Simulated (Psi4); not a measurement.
# CH3I (methyl iodide) at M06-2X/def2-SVPD (core potential)

What is the vertical electron affinity of CH3I (methyl iodide) at M06-2X/def2-SVPD (core potential)? 

Program for the calculation: Psi4 1.11.

1 further run of the same task is left out (it didn't finish).

**Experimental background.**

From NIST CCCBDB, for the gas: dipole moment 1.62 D.

The runs below are set against these values where they give the same quantity.

## Step 1: The molecule

CH3I has 5 atoms, charge 0, and is taken as a singlet. SMILES: `CI`. Geometry: relaxed at PBE0-D4/def2-TZVP.

Bond lengths: C1–I2 2.129 Å, C1–H3 1.086 Å, C1–H4 1.086 Å, C1–H5 1.086 Å. Angles: I2–C1–H3 107.7°, I2–C1–H4 107.7°, I2–C1–H5 107.7°, H3–C1–H4 111.2°, H3–C1–H5 111.2°, H4–C1–H5 111.2°.

## Step 2: The energy at M06-2X/def2-SVPD (core potential)

calc.py

```python
import psi4

psi4.set_memory('2200 MB')
psi4.set_num_threads(1)
psi4.set_output_file('output.dat', False)

molecule = psi4.geometry("""
0 1
C     -0.08333692    -0.30751513     0.28946825
I      0.69553260     2.56649374    -2.41593926
H      1.43742018    -1.68108146     0.19547327
H     -0.16673054     0.58093961     2.13661884
H     -1.88288532    -1.15881785    -0.20562110
units au
symmetry c1
""")

options = {'basis': 'def2-SVPD', 'reference': 'rks', 'puream': True, 'e_convergence': 1e-09, 'd_convergence': 1e-08, 'scf_type': 'pk', 'dft_radial_points': 99, 'dft_spherical_points': 590}
psi4.set_options(options)

e, wfn = psi4.energy("m06-2x", molecule=molecule, return_wfn=True)
psi4.oeprop(wfn, "LOWDIN_CHARGES", "QUADRUPOLE", "DIPOLE")
print(f'total energy {e:.8f} hartree = {e * 27.211386:.5f} eV')
```

Launch:

```sh
python calc.py
```

output.dat:

```text
[...]
    !!!  WARNING: ECP capability is in beta. Please check occupations closely.  !!!
[...]
  Running in c1 symmetry.
[...]
  Nuclear repulsion =   61.822912964280881
[...]
  Multiplicity = 1
[...]
  Nalpha       = 17
  Nbeta        = 17
[...]
    Number of basis functions: 79
[...]
   @RKS iter   1:  -337.15480307463548   -2.15632e+00   9.53590e-03 DIIS/ADIIS
[...]
   @RKS iter  10:  -337.47554324942820   -1.52909e-11   7.45047e-09 DIIS
[...]
    Orbital Energies [Eh]
    ---------------------
    Doubly Occupied:
       1A    -10.603303     2A     -7.096995     3A     -5.092992
       4A     -5.079297     5A     -5.079297     6A     -2.061279
       7A     -2.056305     8A     -2.056305     9A     -2.045034
      10A     -2.045034    11A     -0.846755    12A     -0.725111
      13A     -0.509383    14A     -0.509377    15A     -0.413660
      16A     -0.310361    17A     -0.310361
[...]
  @RKS Final Energy:  -337.47554324942820
   => Energetics <=
    Nuclear Repulsion Energy =             61.8229129642808815
    One-Electron Energy =                -693.7276072731044678
    Two-Electron Energy =                 308.2760620201640904
    DFT Exchange-Correlation Energy =     -13.8469109607687528
    Empirical Dispersion Energy =           0.0000000000000000
    VV10 Nonlocal Energy =                  0.0000000000000000
    Total Energy =                       -337.4755432494281990
[...]
 Multipole Moments:
 ------------------------------------------------------------------------------------
     Multipole            Electronic (a.u.)      Nuclear  (a.u.)        Total (a.u.)
 ------------------------------------------------------------------------------------
 L = 1.  Multiply by 2.5417464519 to convert [e a0] to [Debye]
 Dipole X            :          4.3511776           -4.4814188           -0.1302412
 Dipole Y            :         16.0557656          -16.5362928           -0.4805272
 Dipole Z            :        -15.1139096           15.5662439            0.4523343
 Magnitude           :                                                    0.6726629
 L = 2.  Multiply by 1.3450342976 to convert [e a0^2] to [Debye ang]
 Quadrupole XX       :        -36.3436145           10.5742124          -25.7694020
 Quadrupole XY       :        -17.2894253           17.8785650            0.5891397
[...]
```

On the terminal:

```text
total energy -337.47554325 hartree = -9183.17727 eV
```

Run time: 40 s. Hardware: 1 thread of AMD EPYC 7R43 (Zen 3), shared host; peak memory 1 GiB.

## Step 3: The doublet anion: energy and forces at UM06-2X/def2-SVPD (core potential)

input.json

```json
{
 "schema_name": "qcschema_input",
 "schema_version": 1,
 "molecule": {
  "schema_name": "qcschema_molecule",
  "schema_version": 2,
  "symbols": ["C", "I", "H", "H", "H"],
  "geometry": [-0.08333692, -0.30751513, 0.28946825, 0.6955326, 2.56649374, -2.41593926, 1.43742018, -1.68108146, 0.19547327, -0.16673054, 0.58093961, 2.13661884, -1.88288532, -1.15881785, -0.2056211],
  "molecular_charge": -1,
  "molecular_multiplicity": 2,
  "fix_symmetry": "c1",
  "fix_com": true,
  "fix_orientation": true
 },
 "driver": "gradient",
 "model": {
  "method": "m06-2x",
  "basis": "def2-SVPD"
 },
 "keywords": {
  "reference": "uks",
  "puream": true,
  "e_convergence": 1e-09,
  "d_convergence": 1e-08,
  "scf_type": "pk",
  "dft_radial_points": 99,
  "dft_spherical_points": 590,
  "maxiter": 100,
  "scf_properties": ["LOWDIN_CHARGES", "DIPOLE", "MAYER_INDICES"]
 }
}
```

Launch:

```sh
psi4 --qcschema input.json -n 1 --memory 2200MB
```

stdout (excerpt; [...] marks lines left out):

```text
[...]
    !!!  WARNING: ECP capability is in beta. Please check occupations closely.  !!!
[...]
  Running in c1 symmetry.
[...]
  Nuclear repulsion =   61.822912964280881
[...]
  Multiplicity = 2
[...]
  Nalpha       = 18
  Nbeta        = 17
[...]
    Number of basis functions: 79
[...]
   @UKS iter   1:  -336.83997781867743   -1.83184e+00   1.22803e-02 ADIIS/DIIS
[...]
   @UKS iter  20:  -337.44509068509200   -6.36646e-12   4.93312e-09 DIIS
[...]
   @S^2 Observed:                7.526929054E-01
[...]
  @UKS Final Energy:  -337.44509068509200
   => Energetics <=
    Nuclear Repulsion Energy =             61.8229129642808815
    One-Electron Energy =                -700.1471953718178156
    Two-Electron Energy =                 314.8104227450035637
    DFT Exchange-Correlation Energy =     -13.9312310225586735
    Empirical Dispersion Energy =           0.0000000000000000
    VV10 Nonlocal Energy =                  0.0000000000000000
    Total Energy =                       -337.4450906850919978
[...]
 Multipole Moments:
 ------------------------------------------------------------------------------------
     Multipole            Electronic (a.u.)      Nuclear  (a.u.)        Total (a.u.)
 ------------------------------------------------------------------------------------
 L = 1.  Multiply by 2.5417464519 to convert [e a0] to [Debye]
 Dipole X            :        -16.9484728           16.2760978           -0.6723750
 Dipole Y            :        -62.5394756           60.0582930           -2.4811826
 Dipole Z            :         58.8707258          -56.5352010            2.3355248
 Magnitude           :                                                    3.4731875
[...]
  -Total Gradient:
     Atom            X                  Y                   Z
    ------   -----------------  -----------------  -----------------
       1        0.007400580565     0.027315418987    -0.025717201693
       2       -0.010224315023    -0.037731046193     0.035517893658
       3       -0.005591080426     0.007153990582    -0.001217900334
       4        0.000789801748    -0.001835238587    -0.008935590517
       5        0.007614950554     0.005078803288     0.000377574462
[...]
```

The result, in JSON:

```text
{
 "driver": "gradient",
 "model": {
  "method": "m06-2x",
  "basis": "def2-SVPD"
 },
 "success": true,
 "return_result": [0.00740058056462542, 0.02731541898679722, -0.025717201692776442, -0.010224315023221756, -0.03773104619308011, 0.03551789365754117, -0.005591080426170639, 0.00715399058199595, -0.0012179003343978619, 0.000789801747945751, -0.0018352385870537835, -0.008935590517024278, 0.007614950553617966, 0.005078803288123643, 0.00037757446171762105],
 "properties": {
  "calcinfo_nbasis": 79,
  "calcinfo_nmo": 79,
  "calcinfo_nalpha": 18,
  "calcinfo_nbeta": 17,
  "calcinfo_natom": 5,
  "nuclear_repulsion_energy": 61.82291296428088,
  "return_energy": -337.445090685092,
  "return_gradient": [0.00740058056462542, 0.02731541898679722, -0.025717201692776442, -0.010224315023221756, -0.03773104619308011, 0.03551789365754117, -0.005591080426170639, 0.00715399058199595, -0.0012179003343978619, 0.000789801747945751, -0.0018352385870537835, -0.008935590517024278, 0.007614950553617966, 0.005078803288123643, 0.00037757446171762105],
  "scf_one_electron_energy": -700.1471953718178,
  "scf_two_electron_energy": 314.81042274500356,
  "scf_xc_energy": -13.931231022558674,
  "scf_dipole_moment": [-0.6723750288768784, -2.481182570658582, 2.335524810711348],
  "scf_total_energy": -337.445090685092,
  "scf_total_gradient": [0.00740058056462542, 0.02731541898679722, -0.025717201692776442, -0.010224315023221756, -0.03773104619308011, 0.03551789365754117, -0.005591080426170639, 0.00715399058199595, -0.0012179003343978619, 0.000789801747945751, -0.0018352385870537835, -0.008935590517024278, 0.007614950553617966, 0.005078803288123643, 0.00037757446171762105],
  "scf_iterations": 20
 }
}
```

Run time: 1.8 min. Hardware: 1 thread of AMD EPYC 7R43 (Zen 3), shared host; peak memory 1 GiB.

## Step 4: Outcome

At M06-2X/def2-SVPD (core potential):

| quantity | value |
| --- | --- |
| singlet CH3I: total energy | -337.47554 Eh |
| singlet CH3I: dipole moment | 1.71 D |
| singlet CH3I: HOMO energy | -8.45 eV |
| singlet CH3I: LUMO energy | -0.22 eV |
| singlet CH3I: HOMO–LUMO gap | 8.22 eV |
| doublet anion: total energy | -337.44509 Eh |
| doublet anion: HOMO energy (highest over α and β) | 1.50 eV |
| doublet anion: LUMO energy (lowest over α and β) | 3.39 eV |
| doublet anion: ⟨S²⟩ | 0.753 |
| doublet anion: largest force on an atom | 2.716 eV/Å |
| vertical electron affinity (to the doublet anion) | -0.829 eV |

In words: The anion lies 0.83 eV (19.1 kcal/mol) above the neutral: the electron isn't bound at this level, and such a value depends on the basis. At M06-2X/def2-SVPD: Experiment gives 1.62 D for the dipole moment (NIST CCCBDB), so the computed value is 0.09 D (6 %) too high. The HOMO (doublet anion) lies at positive energy, 1.50 eV; only total energies tell whether the electron is bound.
